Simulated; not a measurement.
# Ba2MnMoO6: one candidate structure

Where does Ba2MnMoO6 go from the start given, structure reported for this formula (Fm-3m, No. 225)?

Program: an electronic-structure code. Level of theory: DFT PBE, scalar-relativistic, plane waves, PAW. These are calculated values, not measurements.

## (1) The starting structure

The structure is cubic, space group Fm-3m (No. 225). The conventional cell has a = 8.182 Å, b = 8.182 Å, c = 8.182 Å, α = 90.00°, β = 90.00°, γ = 90.00°. Ba (site symmetry -43m) is surrounded by 12 O at 2.89 Å. Around Mn (site symmetry m-3m) lie 6 O at 2.16 Å. Around Mo (site symmetry m-3m) lie 6 O at 1.93 Å. Around O (site symmetry 4mm) lie 1 Mo at 1.93 Å and 1 Mn at 2.16 Å and 4 Ba at 2.89 Å.

Coordinates:

```cif
data_structure
_symmetry_space_group_name_H-M 'Fm-3m'
_symmetry_Int_Tables_number 225
_cell_length_a 8.1817
_cell_length_b 8.1817
_cell_length_c 8.1817
_cell_angle_alpha 90.000
_cell_angle_beta 90.000
_cell_angle_gamma 90.000
_cell_volume 547.68
loop_
_atom_site_label
_atom_site_type_symbol
_atom_site_symmetry_multiplicity
_atom_site_Wyckoff_symbol
_atom_site_fract_x
_atom_site_fract_y
_atom_site_fract_z
_atom_site_occupancy
Ba1 Ba 8 c 0.25000 0.75000 0.75000 1
Mn1 Mn 4 a 0.00000 0.00000 0.00000 1
Mo1 Mo 4 b 0.50000 0.00000 0.00000 1
O1 O 24 e 0.26400 0.00000 0.00000 1
```

## (2) A first look at the start

The input, input.yaml:

```yaml
crystal:
  lattice:
    - [0.0, 4.09083, 4.09083]
    - [4.09083, 0.0, 4.09083]
    - [4.09083, 4.09083, 0.0]
  atoms:
    - { symbol: Ba, position: [0.25, 0.25, 0.25] }
    - { symbol: Ba, position: [0.75, 0.75, 0.75] }
    - { symbol: Mn, position: [0.0, 0.0, 0.0], spin: 4.0 }
    - { symbol: Mo, position: [0.5, 0.5, 0.5], spin: 1.0 }
    - { symbol: O, position: [0.736, 0.264, 0.264] }
    - { symbol: O, position: [0.264, 0.736, 0.264] }
    - { symbol: O, position: [0.264, 0.736, 0.736] }
    - { symbol: O, position: [0.736, 0.264, 0.736] }
    - { symbol: O, position: [0.264, 0.264, 0.736] }
    - { symbol: O, position: [0.736, 0.736, 0.264] }
basis:
  ecutwfc: 420
kpoints:
  mp_grid: { grid: [4, 4, 4] }
hamiltonian:
  xc: pbe
scf:
  occupations: { method: gaussian, width: 0.1 }
  lower_state_search: "off"
output:
  forces: true
  stress: true
  eigenvalues: true
  populations: true
magnetization:
  spin_polarized: true
```

On the command line:

```console
> dft run input.yaml --threads 1 --pin off --max-ram 2560MiB --backend cpu --events-out ev --progress --plain --runs-dir out
```

The log of the run, shortened:

```text
Warning: RAYON_NUM_THREADS=1 ignored (pool sized by the plan → 1); use --threads N
[...]
Pseudopotentials: kind: paw
Pseudopotential: Ba, paw, valence charge 10, recommended cutoff 420 eV (normal), Ba.paw
Pseudopotential: Mn, paw, valence charge 15, recommended cutoff 420 eV (normal), Mn.paw
Pseudopotential: Mo, paw, valence charge 14, recommended cutoff 420 eV (normal), Mo.paw
Pseudopotential: O, paw, valence charge 6, recommended cutoff 420 eV (normal), O.paw
Functional definition: PBE
[...]
Crystal: 10 atoms, lattice volume = 136.919 Å³
Basis set: ecut = 420 eV, 2685 PW (Γ), exchange–correlation on 80×80×80 points (8 copies of the dense FFT grid, shifted against one another)
Bands: 55, of which v1, the nominal top of the filled ones, is band 43 counted from 1 (42 counted from 0)
Symmetry: 48 space group operations
Space group: Fm-3m (ITA 225), of the structure as read, at distance tolerance 5.2e-5 Å
Magnetic group: BNS 225.116 (UNI 1618), of the structure as read, at distance tolerance 5.2e-5 Å
k-points: 8 of 64
[...]
Starting moments: Σ|m| = 5 μB on 2 of 10 sites
[...]
SCF iter   1: F=—  HF=-24180.949265 eV  |F-HF|=—  |Δ(HF+E_count)|=         —  Δρ=1.83e-1 (↑8.59e-2 ↓1.83e-1)  dr2=1.39e2  dr2_m=5.45e0  M=2.230 μB ∫|m|=2.347 μB  β_m=0.30  ethr=3.10e-3  ⟨swp⟩=10.6  Hψ=4322  notcnv=0
[...]
Magnetization: 4.6752 μB (44.8376 up, 40.1624 down)
Absolute magnetization: 4.7398 μB (∫|ρ↑−ρ↓|, with the PAW one-centre terms)
Spin contamination: 0.0989 ħ² per cell (⟨S²⟩ above its minimum at these occupations)
[...]
Free energy (F): -24167.273911 eV
[...]
E sigma→0 (E₀):  -24167.268516 eV
Entropy (-TS):   -0.010791 eV (-1.079 meV/atom)
Fermi energy:    12.142672 eV
[...]
--- Forces (eV/Å), atoms counted from 1 ---
  atom   1  Ba    -0.00000000    -0.00000000    -0.00000000
  atom   2  Ba    -0.00000000     0.00000000     0.00000000
  atom   3  Mn     0.00000000    -0.00000000     0.00000000
  atom   4  Mo     0.00000000    -0.00000000    -0.00000000
  atom   5  O     -0.46984697     0.00000000    -0.00000000
  atom   6  O     -0.00000000    -0.46984697     0.00000000
  atom   7  O      0.46984697    -0.00000000     0.00000000
  atom   8  O      0.00000000     0.46984697    -0.00000000
[...]
--- Stress (GPa, compression-positive) ---
        2.136476       0.000000       0.000000
        0.000000       2.136476      -0.000000
       -0.000000      -0.000000       2.136476
  P = ⅓ Tr σ = 2.1365 GPa (21.365 kbar)
--- Band table (eV; the first three rows and the last of 16) ---
[...]
--- Löwdin populations: 10 sites ---
  site symbol       q [e]    m [muB]
     0     Ba      8.2307    -0.0027
     1     Ba      8.2307    -0.0027
     2     Mn     13.7670     4.3316
     3     Mo     12.5535     0.0240
     4      O      6.9023     0.0509
     5      O      6.9023     0.0509
     6      O      6.9023     0.0509
     7      O      6.9023     0.0509
     8      O      6.9023     0.0509
     9      O      6.9023     0.0509
  spilling = 0.009461 (of n_electrons = 85.000000)
```

It took 18 s on 1 thread of Arm Neoverse V1, shared host; peak memory 0.51 GiB.

Site by site:

```tsv
atom	moment in the atom's sphere (μB)	Löwdin electrons
Ba1	0.00	8.23
Ba2	0.00	8.23
Mn3	3.91	13.77
Mo4	0.02	12.55
O5	0.04	6.90
O6	0.04	6.90
O7	0.04	6.90
O8	0.04	6.90
O9	0.04	6.90
O10	0.04	6.90
```

The Löwdin counts miss 0.80 of the 85 electrons, which the atomic orbitals do not span, so they are no charges.

The probe gives pressure 2.1 GPa, largest force 0.47 eV/Å, gap on this mesh none (metal). Stress or forces are large, so a loose relaxation on a coarse mesh comes first.

## (3) A loose first relaxation

input.yaml, as its differences from that of step 2:

```diff
@@ -8,4 +8,4 @@
     - { symbol: Ba, position: [0.75, 0.75, 0.75] }
-    - { symbol: Mn, position: [0.0, 0.0, 0.0], spin: 4.0 }
-    - { symbol: Mo, position: [0.5, 0.5, 0.5], spin: 1.0 }
+    - { symbol: Mn, position: [0.0, 0.0, 0.0], spin: 4.31 }
+    - { symbol: Mo, position: [0.5, 0.5, 0.5] }
     - { symbol: O, position: [0.736, 0.264, 0.264] }
@@ -32 +32,6 @@
   spin_polarized: true
+relax:
+  adjacent_minimum: "off"
+  f_tol: 0.04
+  max_steps: 70
+  cell: { stress_tol: 0.4 }
```

On the command line:

```console
> dft run input.yaml --threads 1 --pin off --max-ram 2560MiB --backend cpu --events-out ev --progress --plain --runs-dir out
```

The log of the run:

```text
Warning: RAYON_NUM_THREADS=1 ignored (pool sized by the plan → 1); use --threads N
Engine: dft, aarch64-unknown-linux-gnu
[... 6 set-up lines as earlier in the session ...]
  parameter kappa = 0.804
  parameter beta = 0.06672455060314922
  exchange = pbe_x(kappa = kappa, mu = beta*pi^2/3)
  correlation = pbe_c(beta = beta)
Crystal: 10 atoms, lattice volume = 136.919 Å³
Basis set: ecut = 420 eV, 2685 PW (Γ), exchange–correlation on 80×80×80 points (8 copies of the dense FFT grid, shifted against one another)
Bands: 55, of which v1, the nominal top of the filled ones, is band 43 counted from 1 (42 counted from 0)
[... 2 set-up lines as earlier in the session ...]
Magnetic group: BNS 225.116 (UNI 1618), of the structure as read, at distance tolerance 5.2e-5 Å
k-points: 8 of 64
Non-local potential: Ba, projectors of the file, l = 0: 3, l = 1: 2, l = 2: 2, l = 3: 2
Non-local potential: Mn, projectors of the file, l = 0: 3, l = 1: 2, l = 2: 3, l = 3: 1
Non-local potential: Mo, projectors of the file, l = 0: 3, l = 1: 2, l = 2: 2, l = 3: 1
Non-local potential: O, projectors of the file, l = 0: 2, l = 1: 2, l = 2: 1
PAW form: soft (Blöchl's): semilocal exchange-correlation on the pseudo side does not see the compensation charge
PAW one-centre angular grid: Ba, 194 points (default); XC on 64 Gauss nodes
PAW one-centre angular grid: Mn, 590 points (default); XC on 64 Gauss nodes
PAW one-centre angular grid: Mo, 590 points (default); XC on 64 Gauss nodes
PAW one-centre angular grid: O, 110 points (default); XC on 64 Gauss nodes
Initial density: superposition of atomic densities (chi_scale 0.1, normalization cell, long waves kept (reshape's long-wave potential 0.01 eV rms))
Starting moments: Σ|m| = 4.31 μB on 1 of 10 sites
Initial wavefunctions: pseudopotential atomic-orbital guess
Functional: x = pbe(κ = 0.804, μ = 0.2195149727645171), c = pbe(β = 0.06672455060314922)
SCF iter   1: F=—  HF=-24180.854198 eV  |F-HF|=—  |Δ(HF+E_count)|=         —  Δρ=1.73e-1 (↑7.32e-2 ↓1.73e-1)  dr2=1.25e2  dr2_m=4.19e0  M=2.491 μB ∫|m|=2.589 μB  β_m=0.30  ethr=3.10e-3  ⟨swp⟩=10.8  Hψ=4320  notcnv=0
preconditioner: auto → Kerker (q_TF=auto, 2.520 Å⁻¹)  [metal: Δε(μ)=0.018 eV  Ē_g=11.769 eV  σ=0.100 eV  W_gap=0.10  n_scr=26 (ndim 8)  ℏωp=25.6 eV  f_vac=0.000  D(μ)=8.36/eV (n_scr^D=64)]
spin=Collinear: Kerker preconditioning applied to the charge; magnetization (m = ρ↑ − ρ↓) channel mixes plain (no charge-response kernel on spin).
SCF iter   2: F=—  HF=-24171.235785 eV  |F-HF|=—  |Δ(HF+E_count)|=    9.62e0  Δρ=4.83e-2 (↑3.98e-2 ↓4.83e-2)  dr2=1.75e1  dr2_m=2.30e-1  M=4.950 μB ∫|m|=4.951 μB  β_m=0.30  ethr=3.10e-3  ⟨swp⟩=4.1  Hψ=2070  notcnv=0  defer=81
preconditioner: auto → Resta (q_TF=auto, 2.520 Å⁻¹)  ε∞=5.4  [insulator: Δε(μ)=0.125 eV  Ē_g=12.179 eV  σ=0.100 eV  W_gap=0.57  n_scr=26 (ndim 8)  ℏωp=25.6 eV  f_vac=0.000  D(μ)=1.13/eV (n_scr^D=0)  ε∞_Penn≈5.4]
spin=Collinear: Resta preconditioning applied to the charge; magnetization (m = ρ↑ − ρ↓) channel mixes plain (no charge-response kernel on spin).
SCF iter   3: F=—  HF=-24167.992660 eV  |F-HF|=—  |Δ(HF+E_count)|=    3.24e0  Δρ=2.48e-2 (↑1.88e-2 ↓2.48e-2)  dr2=3.79e0  dr2_m=8.03e-2  M=4.682 μB ∫|m|=4.704 μB  β_m=0.30  ethr=3.10e-3  ⟨swp⟩=4.1  Hψ=1934  notcnv=0  defer=81
SCF iter   4: F=—  HF=-24167.322024 eV  |F-HF|=—  |Δ(HF+E_count)|=   6.71e-1  Δρ=1.35e-2 (↑1.18e-2 ↓1.35e-2)  dr2=5.77e-1  dr2_m=6.99e-2  M=4.613 μB ∫|m|=4.661 μB  β_m=0.30  ethr=3.10e-3  ⟨swp⟩=3.7  Hψ=1932  notcnv=0  defer=81
Mixer restart at iter 4: flushing history
spin-set hold released at iteration 4 (the charge has settled, or the pull on large starting moments outlasts its swing): the magnetisation degrees of freedom join the quasi-Newton model from the next iteration; the mixer history was flushed
SCF iter   5: F=—  HF=-24167.282105 eV  |F-HF|=—  |Δ(HF+E_count)|=   3.99e-2  Δρ=9.35e-3 (↑7.93e-3 ↓9.35e-3)  dr2=2.65e-1  dr2_m=4.43e-2  M=4.638 μB ∫|m|=4.686 μB  β_m=0.57  ethr=6.79e-4  ⟨swp⟩=2.4  Hψ=1577  notcnv=0  defer=82
SCF iter   6: F=—  HF=-24167.285061 eV  |F-HF|=—  |Δ(HF+E_count)|=   2.96e-3  Δρ=4.41e-3 (↑3.94e-3 ↓4.41e-3)  dr2=1.11e-1  dr2_m=1.67e-3  M=4.626 μB ∫|m|=4.693 μB  β_m=0.55  ethr=3.12e-4  ⟨swp⟩=3.5  Hψ=1541  notcnv=0  defer=82
SCF iter   7: F=—  HF=-24167.272689 eV  |F-HF|=—  |Δ(HF+E_count)|=   1.24e-2  Δρ=1.98e-3 (↑1.98e-3 ↓1.04e-3)  dr2=9.87e-3  dr2_m=7.18e-4  M=4.693 μB ∫|m|=4.749 μB  β_m=0.56  ethr=1.31e-4  ⟨swp⟩=2.5  Hψ=1401  notcnv=0  defer=83
SCF iter   8: F=—  HF=-24167.273011 eV  |F-HF|=—  |Δ(HF+E_count)|=   3.22e-4  Δρ=1.03e-3 (↑1.03e-3 ↓5.59e-4)  dr2=2.58e-3  dr2_m=2.67e-4  M=4.663 μB ∫|m|=4.727 μB  β_m=0.56  ethr=1.16e-5  ⟨swp⟩=2.8  Hψ=1619  notcnv=0  defer=79
SCF iter   9: F=—  HF=-24167.273425 eV  |F-HF|=—  |Δ(HF+E_count)|=   4.14e-4  Δρ=2.95e-4 (↑2.90e-4 ↓2.95e-4)  dr2=3.41e-4  dr2_m=3.22e-6  M=4.674 μB ∫|m|=4.736 μB  β_m=0.68  ethr=3.03e-6  ⟨swp⟩=2.1  Hψ=1241  notcnv=0  defer=79
SCF iter  10: F=—  HF=-24167.273678 eV  |F-HF|=—  |Δ(HF+E_count)|=   2.53e-4  Δρ=7.56e-5 (↑7.05e-5 ↓7.56e-5)  dr2=2.16e-5  dr2_m=4.83e-7  M=4.675 μB ∫|m|=4.736 μB  β_m=0.76  ethr=4.01e-7  ⟨swp⟩=2.0  Hψ=1249  notcnv=0  defer=79
SCF iter  11: F=—  HF=-24167.273910 eV  |F-HF|=—  |Δ(HF+E_count)|=   2.32e-4  Δρ=4.27e-5 (↑4.27e-5 ↓1.69e-5)  dr2=3.73e-6  dr2_m=4.75e-7  M=4.675 μB ∫|m|=4.736 μB  β_m=0.88  ethr=2.54e-8  ⟨swp⟩=2.0  Hψ=1484  notcnv=0  defer=79
iter 12 did not close the SCF: its close was put off until two iterations running show no level that it waits for move by more than its bar (scf_convergence_deferred on its scf_iter line)
SCF iter  12: F=-24167.273911 eV  HF=-24167.273911 eV  |F-HF|=8.59e-10  |Δ(HF+E_count)|=   1.40e-6  Δρ=2.96e-6 (↑2.96e-6 ↓2.56e-6)  dr2=6.27e-8  dr2_m=6.44e-10  M=4.675 μB ∫|m|=4.736 μB  β_m=0.94  ethr=1.18e-10  ⟨swp⟩=19.4  Hψ=5881  notcnv=0
iter 13 did not close the SCF: its close was put off until two iterations running show no level that it waits for move by more than its bar (scf_convergence_deferred on its scf_iter line)
SCF iter  13: F=-24167.273911 eV  HF=-24167.273911 eV  |F-HF|=1.16e-8  |Δ(HF+E_count)|=   3.20e-8  Δρ=2.94e-6 (↑2.94e-6 ↓9.05e-7)  dr2=1.81e-8  dr2_m=1.98e-9  M=4.675 μB ∫|m|=4.736 μB  β_m=0.97  ethr=7.38e-11  ⟨swp⟩=2.6  Hψ=2559  notcnv=0
SCF iter  14: F=-24167.273911 eV  HF=-24167.273911 eV  |F-HF|=3.35e-10  |Δ(HF+E_count)|=   1.12e-9  Δρ=4.39e-7 (↑4.39e-7 ↓2.58e-7)  dr2=5.29e-10  dr2_m=2.52e-11  M=4.675 μB ∫|m|=4.736 μB  ethr=2.13e-11  ⟨swp⟩=1.9  Hψ=2282  notcnv=0
SCF 1 converged in 14 iterations: F = -24167.273911 eV  dr2 = 5.29e-10
relax step   1: F+E_penalty+E_count = -24167.27391149 eV  Δ(F+E_penalty+E_count) = +0.000e0 eV  max|allowed force component| = 4.699e-1 eV/Å  Δτ_max = 0.0000 Å  P = +2.136 GPa  Ω = 136.919 Å³  (14 SCF iters, dr2 threshold 1.00e-7 eV, accepted)
[... 21 lines left out ...]
relax step   2: F+E_penalty+E_count = -24167.29269859 eV  Δ(F+E_penalty+E_count) = -1.879e-2 eV  max|allowed force component| = 9.272e-2 eV/Å  Δτ_max = 0.0093 Å  P = -0.382 GPa  Ω = 138.403 Å³  energy of the carried Pulay correction = -4.825e-3 eV  (8 SCF iters, dr2 threshold 1.00e-6 eV, accepted)
[... 12 lines left out ...]
relax step   3: F+E_penalty+E_count = -24167.29772299 eV  Δ(F+E_penalty+E_count) = -5.024e-3 eV  max|allowed force component| = 1.192e-2 eV/Å  Δτ_max = 0.0056 Å  P = -0.058 GPa  Ω = 137.696 Å³  energy of the carried Pulay correction = -2.534e-3 eV  (6 SCF iters, dr2 threshold 5.37e-7 eV, accepted)
[... 10 lines left out ...]
relax step   4: F+E_penalty+E_count = -24167.30018255 eV  Δ(F+E_penalty+E_count) = -2.460e-3 eV  max|allowed force component| = 1.199e-2 eV/Å  Δτ_max = 0.0000 Å  P = -0.029 GPa  Ω = 137.696 Å³  stress off target by 2.86e-2 GPa  SCF on the basis re-selected at this cell (its energy is not comparable with the rows above)  (5 SCF iters)
basis re-selected at this cell: Δ(F+E_penalty+E_count) = -2.460e-3 eV, ΔP = +0.030 GPa vs the last step (what re-selecting the basis moved, of the pressure what is left beyond the Pulay correction that the steps carried, after the strain that the cell walked since its last selection, with what the two solves' SCF thresholds leave and, on support functions, any second-order correction that the steps lacked; it is no measure of the basis error at this ecutwfc). This SCF's stress stands 2.86e-2 GPa from its target on what of the cell is left free (relax.cell.stress_tol is 4.00e-1 GPa) and its largest allowed force component is 1.20e-2 eV/Å (relax.f_tol is 4.00e-2 eV/Å): within both
SCF converged after 5 iterations
Magnetization: 4.6065 μB (44.8033 up, 40.1967 down)
Absolute magnetization: 4.6951 μB (∫|ρ↑−ρ↓|, with the PAW one-centre terms)
Spin contamination: 0.1205 ħ² per cell (⟨S²⟩ above its minimum at these occupations)
Per-site moments (μB) at R_I (Å): [(-0.0016921187159417842, 1.1961810902850283), (-0.001692118715941643, 1.1961810902850283), (3.8702520633639206, 0.8864799067998264), (0.012457365746782202, 0.8041741933270523), (0.038168669962465006, 0.8041741933270525), (0.03816866996246523, 0.8041741933270525), (0.038168669962465034, 0.8041741933270525), (0.03816866996246525, 0.8041741933270525), (0.038168669962465165, 0.8041741933270523), (0.03816866996246519, 0.8041741933270525)]
Free energy (F): -24167.300183 eV
Harris-Foulkes:  -24167.300183 eV  (|F-HF|=1.96e-9)
Internal energy: -24167.289724 eV  (E = F + TS)
E sigma→0 (E₀):  -24167.294953 eV
Entropy (-TS):   -0.010459 eV (-1.046 meV/atom)
Fermi energy:    12.063493 eV
--- Per-component energies (eV) ---
  E_band       = -416.677122
  E_kinetic    = 2125.797849
  E_local      = -6170.291319  (includes V_loc(G=0)·N_el)
  E_nonlocal   = 791.885442
  E_hartree    = 2390.133480
  E_xc         = -1076.750902
  E_vxc        = -1211.522010  (∫ρ·V_xc dr)
  E_paw        = -15904.130164  (= ΣΔE_a)
  E_vpaw       = -732.830462  (= ΣTr[D̂ρ^β])
  E_aug_tail   = 0.014395  (compensation charges beyond the density's cutoff)
  E_ewald      = -6323.948504
  E_smearing   = -0.010459  (= −TS)
  E_closure    = 0.000000  (closes the sum)
  Σ components = -24167.300183   (vs F -24167.300183, Δ=0.00e0)
--- Forces (eV/Å), atoms counted from 1 ---
  atom   1  Ba     0.00000000    -0.00000000    -0.00000000
  atom   2  Ba    -0.00000000     0.00000000     0.00000000
  atom   3  Mn    -0.00000000     0.00000000    -0.00000000
  atom   4  Mo     0.00000000    -0.00000000     0.00000000
  atom   5  O     -0.01198976    -0.00000000    -0.00000000
  atom   6  O      0.00000000    -0.01198976    -0.00000000
  atom   7  O      0.01198976    -0.00000000     0.00000000
  atom   8  O     -0.00000000     0.01198976    -0.00000000
  atom   9  O      0.00000000    -0.00000000    -0.01198976
  atom  10  O     -0.00000000     0.00000000     0.01198976
  max |Σ_I F_I| component: 6.36e-18 eV/Å
--- Stress (GPa, compression-positive) ---
       -0.028603      -0.000000      -0.000000
       -0.000000      -0.028603       0.000000
       -0.000000      -0.000000      -0.028603
  P = ⅓ Tr σ = -0.0286 GPa (-0.286 kbar)
--- Band table (eV; the first three rows and the last of 16) ---
  k-point 0 ↑: bands = ["-69.3386", "-51.5035", "-38.0887", "-38.0887", "-38.0887", "-25.5972", "-25.5972", "-25.5972", "-15.0458", "-14.8599", "-7.0464", "-6.5024", "-6.5024", "-6.0483", "-6.0483", "-6.0483", "-0.7873", "-0.7873", "-0.7873", "-0.2046", "-0.2046", "-0.2046", "5.1241", "5.3341", "5.3341", "6.6851", "6.6851", "6.6851", "7.4925", "7.4925", "7.4925", "8.7418", "8.7418", "8.7418", "9.4860", "9.4860", "9.4860", "9.5352", "9.5352", "9.5352", "9.8052", "9.8052", "9.8052", "10.8878", "10.8878", "12.8719", "12.8719", "12.8719", "14.9225", "14.9225", "16.1713", "16.2928", "16.2928", "16.2928", "17.8743"]
[... 3 lines left out ...]
--- Relaxed structure (3 steps of the walk, 3 accepted, 1 SCFs on fresh bases) ---
  F+E_penalty+E_count = -24167.30018255 eV   max|allowed force component| = 1.199e-2 eV/Å   (the final SCF, on the basis selected at the relaxed cell)
  cell:  # Å, volume = 137.6963 Å³
    - [1.2738430082239024e-35, 4.098555394246979, 4.098555394246979]
    - [4.098555394246979, -1.5222423948275575e-33, 4.098555394246979]
    - [4.098555394246979, 4.098555394246979, -1.0127051915379985e-33]
  atoms:
    - { symbol: Ba, position: [0.25, 0.25, 0.25] }
    - { symbol: Ba, position: [0.75, 0.75, 0.75] }
    - { symbol: Mn, position: [-1.0601292867075669e-20, -1.0601292867076108e-20, 1.060129286707569e-20] }
    - { symbol: Mo, position: [0.5, 0.5, 0.5] }
    - { symbol: O, position: [0.7378293091610819, 0.26217069083891814, 0.2621706908389181] }
    - { symbol: O, position: [0.26217069083891814, 0.7378293091610819, 0.2621706908389181] }
    - { symbol: O, position: [0.2621706908389181, 0.7378293091610819, 0.7378293091610819] }
    - { symbol: O, position: [0.7378293091610819, 0.2621706908389181, 0.7378293091610819] }
    - { symbol: O, position: [0.26217069083891814, 0.26217069083891814, 0.7378293091610819] }
    - { symbol: O, position: [0.7378293091610819, 0.7378293091610819, 0.2621706908389181] }
--- Löwdin populations: 10 sites ---
  site symbol       q [e]    m [muB]
     0     Ba      8.2313    -0.0029
     1     Ba      8.2313    -0.0029
     2     Mn     13.7612     4.2823
     3     Mo     12.5668     0.0136
     4      O      6.9017     0.0495
     5      O      6.9017     0.0495
     6      O      6.9017     0.0495
     7      O      6.9017     0.0495
     8      O      6.9017     0.0495
     9      O      6.9017     0.0495
  spilling = 0.009406 (of n_electrons = 85.000000)
```

Wall time 43 s (1 thread of Arm Neoverse V1, shared host); peak memory 0.52 GiB.

Step by step:

| step | energy from step 1 (eV/cell) | largest force component (eV/Å) | pressure (GPa) | volume (Å³) |
| --- | --- | --- | --- | --- |
| 1 | 0.0000 | 0.4699 | 2.14 | 136.92 |
| 2 | -0.0188 | 0.0927 | -0.38 | 138.40 |
| 3 | -0.0238 | 0.0119 | -0.06 | 137.70 |
| 4 | -0.0263 | 0.0120 | -0.03 | 137.70 |

Step 1 is the start. Step 4 repeats the geometry before it on a plane-wave basis chosen anew for that cell, so its energy need not be comparable with the rows above.

Lengths and angles in the start's conventional setting:

|  | before | after | change |
| --- | --- | --- | --- |
| a (Å) | 8.182 | 8.197 | +0.2 % |
| b (Å) | 8.182 | 8.197 | +0.2 % |
| c (Å) | 8.182 | 8.197 | +0.2 % |
| volume (Å³/atom) | 13.69 | 13.77 | +0.6 % |
| shortest distance (Å) | 1.931 | 1.950 | +1.0 % |
| space group (0.01 Å) | Fm-3m | Fm-3m | same |

The run keeps the 48 symmetry operations of the start, so it could not have lowered the symmetry.

By site:

```tsv
atom	moment in the atom's sphere (μB)	Löwdin electrons
Ba1	0.00	8.23
Ba2	0.00	8.23
Mn3	3.87	13.76
Mo4	0.01	12.57
O5	0.04	6.90
O6	0.04	6.90
O7	0.04	6.90
O8	0.04	6.90
O9	0.04	6.90
O10	0.04	6.90
```

The Löwdin counts miss 0.80 of the 85 electrons, which the atomic orbitals do not span, so they are no charges.

(Continued in part 2 of 2.)
